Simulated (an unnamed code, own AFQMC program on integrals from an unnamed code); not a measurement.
# SiGeH₃ (doublet): quantum Monte Carlo beside coupled cluster at scale of all distances = 1.000, cc-pVDZ

How near does AFQMC come to the top of the ladder for SiGeH₃ (doublet)?

The runs use the unnamed code, Gaussian basis, and an in-house AFQMC program on its integrals; all values are calculated; cc-pVDZ, frozen cores.

To be run: PBE (unrestricted); r2SCAN (unrestricted); PBE0 (unrestricted); B3LYP (unrestricted); wB97M-V (unrestricted); B2PLYP (unrestricted); CCSD(T) on UHF; Phaseless AFQMC, CISD trial on UHF; Phaseless AFQMC, single-determinant trial on UHF; Free-projection AFQMC, CISD trial on UHF.

11 further runs of the same task are left out: 8 that didn't finish, 3 set aside as unsound or not needed. Runs told in other sessions of the task aren't counted.

**1. What is computed**

The geometry derives from a PBE0/def2-TZVP stationary point (not a proven minimum). All distances are scaled together. No spin-orbit coupling is included. The filled d shell of Ge may be among the frozen orbitals whatever the setting's name suggests.

5 atoms, charge 0, spin multiplicity 2.

Atoms are counted from 1 here; the program's logs count them from 0.

Bond lengths: Si1–Ge2 2.440 Å, Si1–H3 1.499 Å, Si1–H4 1.492 Å, Si1–H5 1.492 Å. Angles: Ge2–Si1–H3 101.6°, Ge2–Si1–H4 116.0°, Ge2–Si1–H5 116.0°, H3–Si1–H4 107.3°, H3–Si1–H5 107.3°, H4–Si1–H5 107.7°.

**2. PBE (unrestricted)**

File in.yaml:

```yaml
crystal:
  periodic: [false, false, false]
  atoms:
    - {symbol: Si, position_ang: [-0.005941, 0.000000, 1.692878]}
    - {symbol: Ge, position_ang: [-0.001466, 0.000000, -0.747359]}
    - {symbol: H, position_ang: [1.461722, -0.000031, 1.996378]}
    - {symbol: H, position_ang: [-0.595235, 1.204279, 2.346671]}
    - {symbol: H, position_ang: [-0.595286, -1.204254, 2.346671]}
basis:
  gaussian: {orbitals: cc-pVDZ}
magnetization: {spin_polarized: true, initial_magnetization: 1}
hamiltonian: {xc: {name: PBE}}
output: {orbitals: {seedname: orbitals}}
```

Run with:

```
$ dft run in.yaml --threads 1 --pin off --events-out ev --progress --plain --max-ram 1382MiB
```

What it wrote:

```text
Functional definition: PBE
  name "PBE"
  cite "Perdew, Burke & Ernzerhof, Phys. Rev. Lett. 77, 3865 (1996) doi:10.1103/PhysRevLett.77.3865"
  parent pbe
  parameter kappa = 0.804
  parameter beta = 0.06672455060314922
  exchange = pbe_x(kappa = kappa, mu = beta*pi^2/3)
  correlation = pbe_c(beta = beta)
787 factors; their error is unknown
mean field evaluation 1: about -64427.7360 eV, gradient 1.2e1 eV
mean field evaluation 2: about -64425.3497 eV, gradient 1.9e1 eV
mean field evaluation 4: about -64429.0985 eV, gradient 8.9e-1 eV
mean field evaluation 8: about -64429.0945 eV, gradient 1.7e-2 eV
mean field evaluation 16: about -64429.0945 eV, gradient 6.1e-5 eV
mean field evaluation 32: about -64428.9988 eV, gradient 7.2e-2 eV
mean field -64429.09448683 eV, -2367.7255507821 hartree, gradient 2.8e-6 eV, S^2 0.752457; 6 other end points of the search recorded, 0 dependent functions left out
reference -64429.09452019 eV, -2367.7255520083 hartree; 25, 24 occupied and 35, 36 virtual orbitals, 787 factors
Total energy: -64429.09452019 eV, -2367.7255520083 hartree
```

Wall time 18 s (1 thread of AMD EPYC, shared host).

From the report: ⟨S²⟩ of the determinant 0.752 (pure doublet: 0.75).

**3. r2SCAN (unrestricted)**

in.yaml, as its differences from that of step 2:

```diff
@@ -11,3 +11,2 @@
 magnetization: {spin_polarized: true, initial_magnetization: 1}
-hamiltonian: {xc: {name: PBE}}
-output: {orbitals: {seedname: orbitals}}
+hamiltonian: {xc: {name: r2SCAN}}
```

Same command.

What it wrote:

```text
Functional definition: r2SCAN
  name "r2SCAN"
  cite "Furness, Kaplan, Ning, Perdew & Sun, J. Phys. Chem. Lett. 11, 8208 (2020) doi:10.1021/acs.jpclett.0c02405"
  cite "Furness, Kaplan, Ning, Perdew & Sun, J. Phys. Chem. Lett. 11, 9248 (2020) doi:10.1021/acs.jpclett.0c03077"
  parent r2scan
  parameter k0 = 0.174
  parameter k1 = 0.065
  parameter a1 = 4.9479
  exchange = r2scan_x(k0 = k0, k1 = k1, a1 = a1)
  correlation = r2scan_c
787 factors; their error is unknown
mean field evaluation 1: about -64439.7775 eV, gradient 9.8e0 eV
mean field evaluation 2: about -64439.2017 eV, gradient 1.2e1 eV
mean field evaluation 4: about -64440.7457 eV, gradient 3.9e-1 eV
mean field evaluation 8: about -64440.7374 eV, gradient 3.8e-2 eV
mean field evaluation 16: about -64440.7375 eV, gradient 4.8e-4 eV
mean field evaluation 32: about -64440.5103 eV, gradient 3.1e0 eV
mean field -64440.73745992 eV, -2368.1534221513 hartree, gradient 9.6e-6 eV, S^2 0.755040; 6 other end points of the search recorded, 0 dependent functions left out
reference -64440.73747068 eV, -2368.1534225468 hartree; 25, 24 occupied and 35, 36 virtual orbitals, 787 factors
Total energy: -64440.73747068 eV, -2368.1534225468 hartree
```

Wall time 48 s (1 thread of AMD EPYC, shared host).

From the report: ⟨S²⟩ of the determinant 0.755 (pure doublet: 0.75).

**4. PBE0 (unrestricted)**

in.yaml, as its differences from that of step 3:

```diff
@@ -11,2 +11,3 @@
 magnetization: {spin_polarized: true, initial_magnetization: 1}
-hamiltonian: {xc: {name: r2SCAN}}
+hamiltonian: {xc: {name: PBE0}}
+output: {orbitals: {seedname: orbitals}}
```

Launched as before.

What it wrote:

```text
Functional definition: PBE0
  name "PBE0"
  cite "Adamo & Barone, J. Chem. Phys. 110, 6158 (1999) doi:10.1063/1.478522"
  cite "Perdew, Burke & Ernzerhof, Phys. Rev. Lett. 77, 3865 (1996) doi:10.1103/PhysRevLett.77.3865"
  parent pbe
  parameter a = 0.25
  parameter kappa = 0.804
  parameter beta = 0.06672455060314922
  exchange = (1 - a)*pbe_x(kappa = kappa, mu = beta*pi^2/3) + a*exact_x
  correlation = pbe_c(beta = beta)
640 factors; integrals over basis functions are off by at most 1.2e-3 eV
mean field evaluation 1: about -64430.6164 eV, gradient 8.5e0 eV
mean field evaluation 2: about -64430.8018 eV, gradient 7.9e0 eV
mean field evaluation 4: about -64431.3878 eV, gradient 6.2e-1 eV
mean field evaluation 8: about -64431.4257 eV, gradient 3.3e-2 eV
mean field evaluation 16: about -64431.4257 eV, gradient 2.9e-4 eV
mean field evaluation 32: about -64431.3474 eV, gradient 1.7e0 eV
mean field -64431.42570030 eV, -2367.8112212971 hartree, gradient 6.9e-6 eV, S^2 0.753499; 3 other end points of the search recorded, 0 dependent functions left out
reference -64431.42572543 eV, -2367.8112222205 hartree; 25, 24 occupied and 35, 36 virtual orbitals, 640 factors
Total energy: -64431.42572543 eV, -2367.8112222205 hartree
```

It took 14 s on 1 thread of AMD EPYC, shared host.

From the report: ⟨S²⟩ of the determinant 0.753 (pure doublet: 0.75).

**5. B3LYP (unrestricted)**

in.yaml, as its differences from that of step 4:

```diff
@@ -11,3 +11,2 @@
 magnetization: {spin_polarized: true, initial_magnetization: 1}
-hamiltonian: {xc: {name: PBE0}}
-output: {orbitals: {seedname: orbitals}}
+hamiltonian: {xc: {name: B3LYP}}
```

The command is unchanged.

What it wrote:

```text
Functional definition: B3LYP
  name "B3LYP"
  cite "Stephens, Devlin, Chabalowski & Frisch, J. Phys. Chem. 98, 11623 (1994) doi:10.1021/j100096a001"
  cite "Becke, Phys. Rev. A 38, 3098 (1988) doi:10.1103/PhysRevA.38.3098"
  cite "Lee, Yang & Parr, Phys. Rev. B 37, 785 (1988) doi:10.1103/PhysRevB.37.785"
  cite "Vosko, Wilk & Nusair, Can. J. Phys. 58, 1200 (1980) doi:10.1139/p80-159"
  parameter a0 = 0.2
  parameter ax = 0.72
  parameter ac = 0.81
  exchange = (1 - a0 - ax)*slater_x + ax*b88_x + a0*exact_x
  correlation = (1 - ac)*vwn_rpa_c + ac*lyp_c
640 factors; integrals over basis functions are off by at most 1.2e-3 eV
mean field evaluation 1: about -64442.9517 eV, gradient 9.3e0 eV
mean field evaluation 2: about -64443.0443 eV, gradient 9.1e0 eV
mean field evaluation 4: about -64443.8567 eV, gradient 1.9e-1 eV
mean field evaluation 8: about -64443.8841 eV, gradient 5.7e-3 eV
mean field evaluation 16: about -64443.8841 eV, gradient 6.9e-5 eV
mean field evaluation 32: about -64443.7925 eV, gradient 1.7e-6 eV
mean field -64443.88413590 eV, -2368.2690603610 hartree, gradient 7.2e-6 eV, S^2 0.752282; 6 other end points of the search recorded, 0 dependent functions left out
reference -64443.88436384 eV, -2368.2690687376 hartree; 25, 24 occupied and 35, 36 virtual orbitals, 640 factors
Total energy: -64443.88436384 eV, -2368.2690687376 hartree
```

It took 25 s on 1 thread of AMD EPYC, shared host.

From the report: ⟨S²⟩ of the determinant 0.752 (pure doublet: 0.75).

**6. wB97M-V (unrestricted)**

in.yaml, as its differences from that of step 5:

```diff
@@ -11,2 +11,3 @@
 magnetization: {spin_polarized: true, initial_magnetization: 1}
-hamiltonian: {xc: {name: B3LYP}}
+hamiltonian: {xc: {name: wB97M-V}}
+output: {orbitals: {seedname: orbitals}}
```

The command is unchanged.

What it wrote:

```text
Functional definition: wB97M-V
  name "wB97M-V"
  cite "Mardirossian & Head-Gordon, J. Chem. Phys. 144, 214110 (2016) doi:10.1063/1.4952647"
  cite "Becke, J. Chem. Phys. 107, 8554 (1997) doi:10.1063/1.475007"
  cite "Vydrov & Van Voorhis, J. Chem. Phys. 133, 244103 (2010) doi:10.1063/1.3521275"
  # Of w^i u^j: cxij and so on, Table III.
  parameter omega = 0.3/bohr
  parameter cx = 0.15
  parameter cx01 = 1.007
  parameter cx10 = 0.259
  parameter css00 = 0.443
  parameter css04 = -1.437
  parameter css10 = -4.535
  parameter css20 = -3.390
  parameter css43 = 4.278
  parameter cos00 = 1.000
  parameter cos10 = 1.358
  parameter cos20 = 2.924
  parameter cos21 = -8.812
  parameter cos60 = -1.390
  parameter cos61 = 9.142
  parameter b = 6.0
  parameter c = 0.01
  gx(w, u) = 1 - cx + cx01*u + cx10*w
  gss(w, u) = css00 + css04*u^4 + css10*w + css20*w^2 + css43*w^4*u^3
  gos(w, u) = cos00 + cos10*w + (cos20 + cos21*u)*w^2 + (cos60 + cos61*u)*w^6
  exchange = spin_sum(e_x_unif_sr(omega)*gx(b97_w, b97_u_x)) + cx*exact_x_sr(omega) + exact_x_lr(omega)
  correlation = spin_sum(e_c_pw_mod_same_spin*gss(b97_w, b97_u_same))
      + integral(e_c_pw_mod_opposite_spin*gos(b97_w_opposite, b97_u_opposite)) + vv10(b, c)
640 factors; integrals over basis functions are off by at most 1.2e-3 eV
204 factors; integrals over basis functions are off by at most 6.8e-6 eV
mean field evaluation 1: about -64437.4197 eV, gradient 6.4e0 eV
mean field evaluation 2: about -64437.8612 eV, gradient 2.8e0 eV
mean field evaluation 4: about -64437.9355 eV, gradient 1.6e-1 eV
mean field evaluation 8: about -64437.9596 eV, gradient 1.7e-2 eV
mean field evaluation 16: about -64437.9596 eV, gradient 1.9e-4 eV
mean field evaluation 32: about -64437.8881 eV, gradient 1.6e0 eV
mean field -64437.95961710 eV, -2368.0513383108 hartree, gradient 9.5e-6 eV, S^2 0.752409; 3 other end points of the search recorded, 0 dependent functions left out
reference -64437.95965350 eV, -2368.0513396483 hartree; 25, 24 occupied and 35, 36 virtual orbitals, 640 factors
Total energy: -64437.95965350 eV, -2368.0513396483 hartree
```

Wall time 53 s (1 thread of AMD EPYC, shared host); peak memory 0.3 GiB.

From the report: ⟨S²⟩ of the determinant 0.752 (pure doublet: 0.75).

**7. B2PLYP (unrestricted)**

in.yaml, as its differences from that of step 6:

```diff
@@ -11,3 +11,3 @@
 magnetization: {spin_polarized: true, initial_magnetization: 1}
-hamiltonian: {xc: {name: wB97M-V}}
-output: {orbitals: {seedname: orbitals}}
+hamiltonian: {xc: {name: B2PLYP}}
+correlation: {electrons: outside_noble_gas}
```

Launched as before.

What it wrote:

```text
Functional definition: B2PLYP
  name "B2PLYP"
  cite "Grimme, J. Chem. Phys. 124, 034108 (2006) doi:10.1063/1.2148954"
  cite "Becke, Phys. Rev. A 38, 3098 (1988) doi:10.1103/PhysRevA.38.3098"
  cite "Lee, Yang & Parr, Phys. Rev. B 37, 785 (1988) doi:10.1103/PhysRevB.37.785"
  parameter a = 0.53
  parameter c = 0.27
  exchange = (1 - a)*b88_x + a*exact_x
  correlation = (1 - c)*lyp_c + c*(mp2_os + mp2_ss)
640 factors; integrals over basis functions are off by at most 1.2e-3 eV
mean field evaluation 1: about -64424.8530 eV, gradient 7.0e0 eV
mean field evaluation 2: about -64424.8524 eV, gradient 7.0e0 eV
mean field evaluation 4: about -64425.4731 eV, gradient 6.3e-1 eV
mean field evaluation 8: about -64425.4793 eV, gradient 1.5e-2 eV
mean field evaluation 16: about -64425.4793 eV, gradient 3.0e-4 eV
mean field evaluation 32: about -64425.4456 eV, gradient 1.6e-1 eV
mean field -64425.47927437 eV, -2367.5926941746 hartree, gradient 7.9e-6 eV, S^2 0.754530; 4 other end points of the search recorded, 0 dependent functions left out
19 core orbitals not correlated: weight in the atoms' cores, before any rotation towards them, 1.000 or more for the frozen orbitals, at most 0.000 for the correlated occupied ones
reference -64425.47942002 eV, -2367.5926995275 hartree; 6, 5 occupied and 35, 36 virtual orbitals, 640 factors
second order -5.50889738 eV of doubles, -0.00000000 eV of singles
Total energy: -64426.96682232 eV, -2367.6473605535 hartree
```

Wall time 19 s (1 thread of AMD EPYC, shared host).

From the report: ⟨S²⟩ of the determinant 0.755 (pure doublet: 0.75).

[end of part 1 of 2]
